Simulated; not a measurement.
# MgRh: stress in a strained cell, part 2 of 2

MgRh is deformed so: equal xy, yz and zx engineering shear strains of +1 %. What stress and forces result, by LAPW, PAW and all-electron datasets made for the crystal?

DFT LDA; a database cell (COD). «Crystal datasets» are all-electron PAW datasets made for this crystal. The steps go on from the part before.

### Step 5. All-electron PAW on datasets made for the crystal

File input.yaml:

```yaml
crystal:
  lattice:
    - [3.0992, 0.015496, 0.015496]
    - [0.015496, 3.0992, 0.015496]
    - [0.015496, 0.015496, 3.0992]
  atoms:
    - { symbol: Mg, position: [0.0, 0.0, 0.0] }
    - { symbol: Rh, position: [0.5, 0.5, 0.5] }
kpoints:
  mp_grid: { grid: [13, 13, 13] }
scf:
  occupations: { method: fermi_dirac, width: 0.05 }
hamiltonian:
  xc: lda
  pseudopotentials: { kind: all_electron, datasets: crystal }
output:
  forces: true
  stress: true
  eigenvalues: true
  efg: { contact_densities: true }
```

Started as:

```bash
> dft run input.yaml --threads 1 --pin off --max-ram 3072MiB --backend cpu --events-out ev --progress --plain --runs-dir out
```

Standard output:

```text
hamiltonian.pseudopotentials.datasets: crystal makes datasets for this crystal and solves the spheres of its atoms anew in each pass: cutoff 260.0 eV, the density's 1040.0 eV; for an error of 0.50 meV an atom under PBE, 1.0 meV for the cell; an energy difference from a run of another recipe may be off by several times the error for the cell, under r2SCAN by more, where some 0.1 meV an atom stays at smaller errors; Mg in spheres of 1.296 Å, 10 of its electrons in bands; Rh in spheres of 1.376 Å, 17 of its electrons in bands
Rh: output.efg is read without spin–orbit coupling, which moves field gradients at and beside such atoms by some per cent and up to a factor of two; PAW files take it under magnetization.noncollinear and magnetization.spin_orbit
Engine: dft
Pseudopotentials: kind: all_electron
Pseudopotential: Mg, paw, valence charge 10, recommended cutoff 260 eV (normal), Koelling and Harmon's equation, gaussian nucleus
Pseudopotential: Rh, paw, valence charge 17, recommended cutoff 260 eV (normal), Koelling and Harmon's equation, gaussian nucleus
Functional definition: SPW92
  exchange = slater_x
  correlation = pw_c
Crystal: 2 atoms, lattice volume = 29.766 Å³
Basis set: ecut = 260 eV, 257 PW (Γ)
Bands: 18, of which v1, the nominal top of the filled ones, is band 14 counted from 1 (13 counted from 0)
Symmetry: 12 space group operations
Space group: R-3m (ITA 166), of the structure as read, at distance tolerance 3.1e-5 Å
k-points: 231 of 2197
Non-local potential: Mg, projectors of the file, l = 0: 3, l = 1: 3
Non-local potential: Rh, projectors of the file, l = 0: 3, l = 1: 2, l = 2: 2
PAW form: soft (Blöchl's): semilocal exchange-correlation on the pseudo side does not see the compensation charge
PAW one-centre angular grid: Mg, 110 points (default); XC on its mesh's 1995 points in the sphere
PAW one-centre angular grid: Rh, 590 points (default); XC on its mesh's 1879 points in the sphere
Initial density: superposition of atomic densities (neutral atoms: chi_scale 0, normalization atom)
Initial wavefunctions: pseudopotential atomic-orbital guess
Functional: x = slater, c = lda
iter 1 solved again at ethr=6.87e-3 eV; its pass at ethr=1.00e-1 eV (dr2=1.85e0 eV) is discarded
SCF iter   1: F=—  HF=-135493.649089 eV  |F-HF|=—  |Δ(HF+E_count)|=         —  Δρ=8.49e-2  dr2=2.18e0  ethr=6.87e-3  ⟨swp⟩=2.9  Hψ=22318  notcnv=0
preconditioner: auto → none  [metal: Δε(μ)=0.009 eV  Ē_g=8.711 eV  σ=0.050 eV  W_gap=0.04  n_scr=6 (ndim 8)  ℏωp=22.6 eV  f_vac=0.000  D(μ)=2.09/eV (n_scr^D=26)  sad-step TF]
iter 2 solved again at ethr=3.22e-4 eV; its pass at ethr=6.87e-3 eV (dr2=8.69e-2 eV) is discarded
SCF iter   2: F=—  HF=-135493.262048 eV  |F-HF|=—  |Δ(HF+E_count)|=   3.87e-1  Δρ=1.98e-2  dr2=8.54e-2  ethr=3.22e-4  ⟨swp⟩=3.0  Hψ=17074  notcnv=0  defer=56
SCF iter   3: F=—  HF=-135493.212741 eV  |F-HF|=—  |Δ(HF+E_count)|=   4.93e-2  Δρ=8.48e-3  dr2=1.72e-2  ethr=3.16e-4  ⟨swp⟩=2.2  Hψ=8364  notcnv=0  defer=7
SCF iter   4: F=—  HF=-135493.239434 eV  |F-HF|=—  |Δ(HF+E_count)|=   2.67e-2  Δρ=1.20e-2  dr2=5.10e-2  ethr=6.39e-5  ⟨swp⟩=3.0  Hψ=11446  notcnv=0
SCF iter   5: F=—  HF=-135493.238178 eV  |F-HF|=—  |Δ(HF+E_count)|=   1.26e-3  Δρ=9.89e-4  dr2=4.87e-4  ethr=6.39e-5  ⟨swp⟩=3.0  Hψ=9575  notcnv=0
SCF iter   6: F=—  HF=-135493.239351 eV  |F-HF|=—  |Δ(HF+E_count)|=   1.17e-3  Δρ=7.75e-4  dr2=2.53e-4  ethr=1.80e-6  ⟨swp⟩=2.8  Hψ=9515  notcnv=0  defer=1
SCF iter   7: F=—  HF=-135493.239385 eV  |F-HF|=—  |Δ(HF+E_count)|=   3.42e-5  Δρ=6.15e-4  dr2=1.46e-4  ethr=9.39e-7  ⟨swp⟩=2.0  Hψ=7323  notcnv=0
SCF iter   8: F=—  HF=-135493.239367 eV  |F-HF|=—  |Δ(HF+E_count)|=   1.79e-5  Δρ=1.14e-4  dr2=4.50e-6  ethr=5.42e-7  ⟨swp⟩=2.6  Hψ=7534  notcnv=0
SCF iter   9: F=—  HF=-135493.239367 eV  |F-HF|=—  |Δ(HF+E_count)|=   1.06e-7  Δρ=3.63e-5  dr2=4.29e-7  ethr=1.67e-8  ⟨swp⟩=3.0  Hψ=8026  notcnv=0
SCF iter  10: F=—  HF=-135493.239367 eV  |F-HF|=—  |Δ(HF+E_count)|=   6.98e-8  Δρ=3.22e-6  dr2=2.81e-9  ethr=1.59e-9  ⟨swp⟩=3.0  Hψ=8004  notcnv=0
SCF iter  11: F=-135493.239367 eV  HF=-135493.239367 eV  |F-HF|=6.11e-10  |Δ(HF+E_count)|=  1.16e-10  Δρ=1.94e-6  dr2=1.07e-9  ethr=1.04e-11  ⟨swp⟩=3.7  Hψ=10178  notcnv=0
SCF 1 converged in 11 iterations: F = -135493.239366 eV  dr2 = 1.07e-9
  Residual-converged pass: ⟨swp⟩=1.4  Hψ=4281  notcnv=0  max |occ|·‖R‖ = 5.3e-6 eV (tolerance 5.3e-6 eV)  dr2=1.07e-9  dr2_onsite=7.73e-9  max |Δocc| = 5.7e-12
SCF converged after 11 iterations
Free energy (F): -135493.239366 eV
Harris-Foulkes:  -135493.239366 eV  (|F-HF|=6.11e-10)
Internal energy: -135493.228297 eV  (E = F + TS)
E sigma→0 (E₀):  -135493.233832 eV
Entropy (-TS):   -0.011069 eV (-5.534 meV/atom)
Past the cutoff: the bands carry plane waves up to 1.75 times it, of which those up to 1.5 times it add -0.000268 eV an atom, each by itself; the spheres take 0.000301 eV an atom off the energy for waves past 1.75 times it
By the cutoff:   a pressure is off by up to 0.008 GPa (1.2 times the spheres' own share and the shells' term, over an atom's volume, and 0.004 GPa: a bound that held against runs at twice the plane waves)
Past the cutoffs: a stress includes -0.0001 GPa for waves and charges beyond them, in addition to the slope of what the spheres take
In the spheres:  the bands' charges fall short by 9.0e-7 e at most (sound up to 1e-3)
Fermi energy:    14.406621 eV
--- Per-component energies (eV) ---
  The terms above E_closure are by the made datasets' own strengths, without shells solved beside the bands.
--- Forces (eV/Å), atoms counted from 1 ---
  atom   1  Mg     0.00000000    -0.00000000    -0.00000000
  atom   2  Rh    -0.00000000    -0.00000000     0.00000000
  max |Σ_I F_I| component: 2.51e-29 eV/Å
--- Stress (GPa, compression-positive) ---
       -6.210748      -0.742814      -0.742814
       -0.742814      -6.210748      -0.742814
       -0.742814      -0.742814      -6.210748
  P = ⅓ Tr σ = -6.2107 GPa (-62.107 kbar)
--- PAW observables at the nuclei: V_zz in 10²¹ V/m², potentials from the cell's mean, atoms counted from 1 ---
  atom   1  Mg V_zz =    +0.067420   η = 0.0000   by run symmetry: allowed
            electrostatic potential = -1107.294486 V   contact ρ = 7721.975351 e/Å³
  atom   2  Rh V_zz =    -0.234111   η = 0.0000   by run symmetry: allowed
            electrostatic potential = -7017.126192 V   contact ρ = 786607.742046 e/Å³
--- Band table (eV; the first three rows and the last of 231) ---
  k-point 0: bands = ["-62.6714", "-58.8554", "-30.6223", "-30.6223", "-30.6146", "-26.2698", "-26.2698", "-26.2680", "7.4130", "11.5097", "11.5097", "14.2224", "14.2224", "14.2678", "22.6521", "22.6521"]
  k-point 1: bands = ["-62.6710", "-58.8553", "-30.6263", "-30.6217", "-30.6153", "-26.2713", "-26.2699", "-26.2684", "7.5180", "11.5357", "11.5588", "14.1508", "14.1752", "14.2518", "21.9039", "22.8080"]
  k-point 2: bands = ["-62.6700", "-58.8552", "-30.6398", "-30.6201", "-30.6146", "-26.2759", "-26.2702", "-26.2688", "7.8263", "11.6089", "11.6926", "13.9617", "13.9919", "14.2694", "20.4766", "23.2461"]
  k-point 230: bands = ["-62.6539", "-58.8508", "-30.6925", "-30.6922", "-30.6880", "-26.2949", "-26.2946", "-26.2930", "11.3203", "11.3512", "11.3793", "15.0357", "15.0421", "18.4999", "18.9667", "19.1404"]
```

It took 20 s on 1 thread of Intel Xeon Platinum 8488C (Sapphire Rapids), shared host; peak memory 0.69 GiB.

In short: pressure -6.21 GPa; no gap; Vzz Mg1 0.07 (η = 0.00), Rh2 -0.23 (η = 0.00) (10²¹ V/m²).

### Step 6. Side by side

Stress (GPa, compression positive):

| method | xx | yy | zz | yz | xz | xy |
| --- | --- | --- | --- | --- | --- | --- |
| LAPW | -6.21 | -6.21 | -6.21 | -0.74 | -0.74 | -0.74 |
| PAW | -6.26 | -6.26 | -6.26 | -0.74 | -0.74 | -0.74 |
| crystal datasets | -6.21 | -6.21 | -6.21 | -0.74 | -0.74 | -0.74 |

| method | pressure (GPa) | Vzz Mg1 (10²¹ V/m²) | Vzz Rh2 (10²¹ V/m²) | SCF cycles, all passes |
| --- | --- | --- | --- | --- |
| LAPW | -6.21 | – | – | 7 |
| PAW | -6.26 | 0.05 | -0.23 | 6 |
| crystal datasets | -6.21 | 0.07 | -0.23 | 11 |

### Step 7. What came out

The summary covers parts 1 to 2.

| quantity | value |
| --- | --- |
| pressure | LAPW -6.21, PAW -6.26, crystal datasets -6.21 GPa |
| largest shear or deviatoric stress (LAPW) | 0.74 GPa |

The largest part of the stress beyond the pressure is 0.74 GPa in size; the atoms are carried along and not relaxed. No run of the undeformed cell stands beside it, so the pressure holds what the given cell had before the change. PAW: stress within 0.05 GPa of LAPW. Crystal datasets: stress within 0.01 GPa of LAPW.
